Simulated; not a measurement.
# A two-dimensional sheet of SnO: a line through an energy map, part 2 of 2

How does the energy of a two-dimensional sheet of SnO (4 atoms in the cell) vary with lattice constant a of the sheet (both vectors scaled alike), at thickness: height of Sn4 above Sn1, all heights scaled alike = 2.446 Å?

DFT PBE+D3(BJ), scalar-relativistic, plane waves, PAW. Earlier steps stand in the parts before.

## 7. Grid point (4.024 Å, 2.446 Å)

Input file input.yaml:

```yaml
crystal:
  lattice:
    - [4.024, 0.0, 0.0]
    - [0.0, 4.024, 0.0]
    - [0.0, 0.0, 30.6334027786]
  atoms:
    - { symbol: Sn, position: [0.5, 0.0, 0.4600762603] }
    - { symbol: O, position: [0.0, 0.0, 0.5] }
    - { symbol: O, position: [0.5, 0.5, 0.5] }
    - { symbol: Sn, position: [0.0, 0.5, 0.5399237397] }
  periodic: [true, true, false]
basis:
  ecutwfc: 420
kpoints:
  mp_grid: { grid: [6, 6, 1] }
hamiltonian:
  xc: pbe
  dispersion: d3bj
scf:
  occupations: { method: gaussian, width: 0.02 }
output:
  forces: true
  stress: true
  eigenvalues: true
```

On the command line:

```
dft run input.yaml --threads 1 --pin off --max-ram 3072MiB --backend cpu --events-out ev --progress --plain --runs-dir out
```

What it wrote:

```text
Warning: RAYON_NUM_THREADS=1 ignored (pool sized by the plan → 1); use --threads N
Engine: dft, x86_64-unknown-linux-gnu
Pseudopotentials: kind: paw
Pseudopotential: Sn, paw, valence charge 14, recommended cutoff 420 eV (normal), Sn.paw
Pseudopotential: O, paw, valence charge 6, recommended cutoff 420 eV (normal), O.paw
Functional definition: PBE
  parameter kappa = 0.804
  parameter beta = 0.06672455060314922
  exchange = pbe_x(kappa = kappa, mu = beta*pi^2/3)
  correlation = pbe_c(beta = beta)
Crystal: 4 atoms, lattice volume = 496.034 Å³
Basis set: ecut = 420 eV, 9743 PW (Γ), exchange–correlation on 54×54×432 points (8 copies of the dense FFT grid, shifted against one another)
Bands: 24, of which v1, the nominal top of the filled ones, is band 20 counted from 1 (19 counted from 0)
Symmetry: 16 space group operations
Space group: P4/nmm (ITA 129), of the structure as read, at distance tolerance 7.9e-5 Å
k-points: 10 of 36
Non-local potential: Sn, projectors of the file, l = 0: 2, l = 1: 2, l = 2: 2, l = 3: 2
Non-local potential: O, projectors of the file, l = 0: 2, l = 1: 2, l = 2: 1
PAW form: soft (Blöchl's): semilocal exchange-correlation on the pseudo side does not see the compensation charge
PAW one-centre angular grid: Sn, 590 points (default); XC on 64 Gauss nodes
PAW one-centre angular grid: O, 110 points (default); XC on 64 Gauss nodes
Initial density: superposition of atomic densities (neutral atoms: chi_scale 0, normalization atom), corrected by the library's trained network
Initial wavefunctions: pseudopotential atomic-orbital guess
Functional: x = pbe(κ = 0.804, μ = 0.2195149727645171), c = pbe(β = 0.06672455060314922)
SCF iter   1: F=—  HF=-13183.489047 eV  |F-HF|=—  |Δ(HF+E_count)|=         —  Δρ=2.67e-3  dr2=1.04e-1  ethr=1.77e-3  ⟨swp⟩=9.4  Hψ=1259  notcnv=0
preconditioner: auto → Resta (q_TF=auto, 1.793 Å⁻¹)  ε∞=1.4  [insulator: Δε(μ)=2.633 eV  Ē_g=16.854 eV  σ=0.020 eV  W_gap=1.00  n_scr=52 (ndim 8)  ℏωp=10.5 eV  f_vac=0.790  D(μ)=0.00/eV (n_scr^D=0)  ε∞_Penn≈1.4  vacuum switching on, ρ_ref=2.1e-2 e/Å³]
SCF iter   2: F=—  HF=-13183.490207 eV  |F-HF|=—  |Δ(HF+E_count)|=   1.16e-3  Δρ=4.24e-3  dr2=1.04e-1  ethr=2.60e-4  ⟨swp⟩=5.1  Hψ=692  notcnv=0
SCF iter   3: F=—  HF=-13183.471079 eV  |F-HF|=—  |Δ(HF+E_count)|=   1.91e-2  Δρ=3.71e-4  dr2=1.80e-3  ethr=2.60e-4  ⟨swp⟩=3.0  Hψ=372  notcnv=0
SCF iter   4: F=—  HF=-13183.472299 eV  |F-HF|=—  |Δ(HF+E_count)|=   1.22e-3  Δρ=1.49e-4  dr2=1.81e-4  ethr=4.50e-6  ⟨swp⟩=3.6  Hψ=529  notcnv=0
SCF iter   5: F=—  HF=-13183.472958 eV  |F-HF|=—  |Δ(HF+E_count)|=   6.59e-4  Δρ=5.25e-5  dr2=1.38e-5  ethr=4.52e-7  ⟨swp⟩=3.5  Hψ=469  notcnv=0
SCF iter   6: F=—  HF=-13183.473046 eV  |F-HF|=—  |Δ(HF+E_count)|=   8.79e-5  Δρ=1.35e-5  dr2=1.34e-6  ethr=3.45e-8  ⟨swp⟩=3.2  Hψ=538  notcnv=0
SCF iter   7: F=—  HF=-13183.473047 eV  |F-HF|=—  |Δ(HF+E_count)|=   5.32e-7  Δρ=6.33e-6  dr2=2.31e-7  ethr=3.34e-9  ⟨swp⟩=2.4  Hψ=464  notcnv=0
SCF iter   8: F=-13183.473047 eV  HF=-13183.473047 eV  |F-HF|=1.50e-8  |Δ(HF+E_count)|=   3.69e-8  Δρ=1.69e-6  dr2=1.78e-8  ethr=2.50e-10  ⟨swp⟩=10.6  Hψ=1280  notcnv=0
SCF 1 converged in 8 iterations: F = -13183.473047 eV  dr2 = 1.78e-8
SCF converged after 8 iterations
Free energy (F): -13183.473047 eV
Harris-Foulkes:  -13183.473047 eV  (|F-HF|=1.50e-8)
Internal energy: -13183.473047 eV  (E = F + TS)
E sigma→0 (E₀):  -13183.473047 eV
Fermi energy:    -3.749778 eV
--- Per-component energies (eV) ---
  E_band       = -719.972891
  E_kinetic    = 714.012926
  E_local      = -59722.228282  (includes V_loc(G=0)·N_el)
  E_nonlocal   = 30.753019
  E_hartree    = 29705.032788
  E_xc         = -910.415924
  E_vxc        = -376.676788  (∫ρ·V_xc dr)
  E_paw        = -8584.855867  (= ΣΔE_a)
  E_vpaw       = -775.918728  (= ΣTr[D̂ρ^β])
  E_aug_tail   = 0.004715  (compensation charges beyond the density's cutoff)
  E_ewald      = 25584.713790
  E_disp       = -0.490212  (pairwise vdW)
  E_smearing   = -0.000000  (= −TS)
  E_closure    = -0.000000  (closes the sum)
  Σ components = -13183.473047   (vs F -13183.473047, Δ=0.00e0)
--- Forces (eV/Å), atoms counted from 1 ---
  atom   1  Sn     0.00000000     0.00000000     1.50695366
  atom   2  O      0.00000000     0.00000000     0.00000000
  atom   3  O      0.00000000     0.00000000     0.00000000
  atom   4  Sn     0.00000000     0.00000000    -1.50695366
  max |Σ_I F_I| component: 0.00e0 eV/Å
--- 2D stress c σ (N/m, compression-positive) ---
       -4.830767       0.000000       0.000000
        0.000000      -4.830767       0.000000
        0.000000       0.000000       0.000000
  P = ½ c Tr σ = -4.8308 N/m
--- Band table (eV; the first three rows and the last of 10) ---
  k-point 0: bands = ["-25.5224", "-25.3453", "-25.3297", "-25.3187", "-25.3187", "-25.3094", "-25.2955", "-25.2768", "-25.2737", "-25.2737", "-22.5925", "-20.8844", "-11.3117", "-9.0246", "-8.8634", "-8.8634", "-6.6280", "-6.3142", "-6.3142", "-5.0890", "-2.4121", "-2.2179", "-0.1152", "-0.0627"]
  k-point 1: bands = ["-25.5122", "-25.3440", "-25.3320", "-25.3251", "-25.3182", "-25.3030", "-25.3007", "-25.2911", "-25.2746", "-25.2716", "-22.4622", "-20.9780", "-11.2634", "-9.2782", "-8.8488", "-8.7153", "-6.8776", "-6.5145", "-6.2943", "-5.0876", "-1.8676", "-1.7690", "-0.7976", "0.1483"]
  k-point 2: bands = ["-25.4848", "-25.3827", "-25.3362", "-25.3332", "-25.3157", "-25.3134", "-25.2935", "-25.2801", "-25.2781", "-25.2697", "-22.1170", "-21.2542", "-11.0827", "-9.9577", "-8.6094", "-8.2975", "-7.3327", "-7.0346", "-6.1352", "-5.1965", "-1.7025", "-1.4256", "-0.7629", "-0.3530"]
  k-point 9: bands = ["-25.4625", "-25.4625", "-25.3376", "-25.3376", "-25.3090", "-25.3090", "-25.2695", "-25.2695", "-25.2652", "-25.2652", "-21.5175", "-21.5175", "-11.6951", "-11.6951", "-8.1266", "-8.1266", "-5.9860", "-5.9860", "-5.7392", "-5.7392", "-2.2258", "-2.2258", "-0.2024", "-0.2024"]
```

Wall time 8.2 s (1 thread of AMD EPYC 7R43 (Zen 3), shared host); peak memory 0.62 GiB.

Read from this run: gap on the mesh 2.68 eV; ionisation potential 5.09 eV; electron affinity 2.41 eV.

## 8. The line in numbers

What follows sums up all 2 parts.

| lattice constant a of the sheet (both vectors scaled alike) (Å) | step | energy (meV/atom) | slope (meV/atom per Å) | band gap on the k-mesh (eV) |
| --- | --- | --- | --- | --- |
| 3.515 | 3 | 145 | −1197 | 2.97 |
| 3.617 | 4 | 51 | −667 | 3.12 |
| 3.719 | – | 6 | −238 | 3.18 |
| 3.821 | 5 | 0 | 110 | 3.07 |
| 3.922 | 6 | 26 | 388 | 2.92 |
| 4.024 | 7 | 77 | 607 | 2.68 |
| 4.126 | – | 144 | 676 | 2.46 |

Energies count from the lowest point of the line. Rows without a step come from runs not printed here or follow by symmetry. Slopes come from the forces (and the stress, where the cell changes), not from differences of energies.

**Reading.** Along the line the energy is lowest at 3.821 Å. Energies and slopes round the minimum, fitted together, put the minimum at 3.7865 Å, with a curvature of about 3300 meV/atom per Å². The highest point computed, at 3.515 Å, lies 145 meV/atom above the lowest. This is one cut through a surface in two coordinates; the map's lowest point lies off it.

These are semilocal Kohn-Sham gaps, which aren't the measured quantity. Such gaps usually fall short of the measured ones.
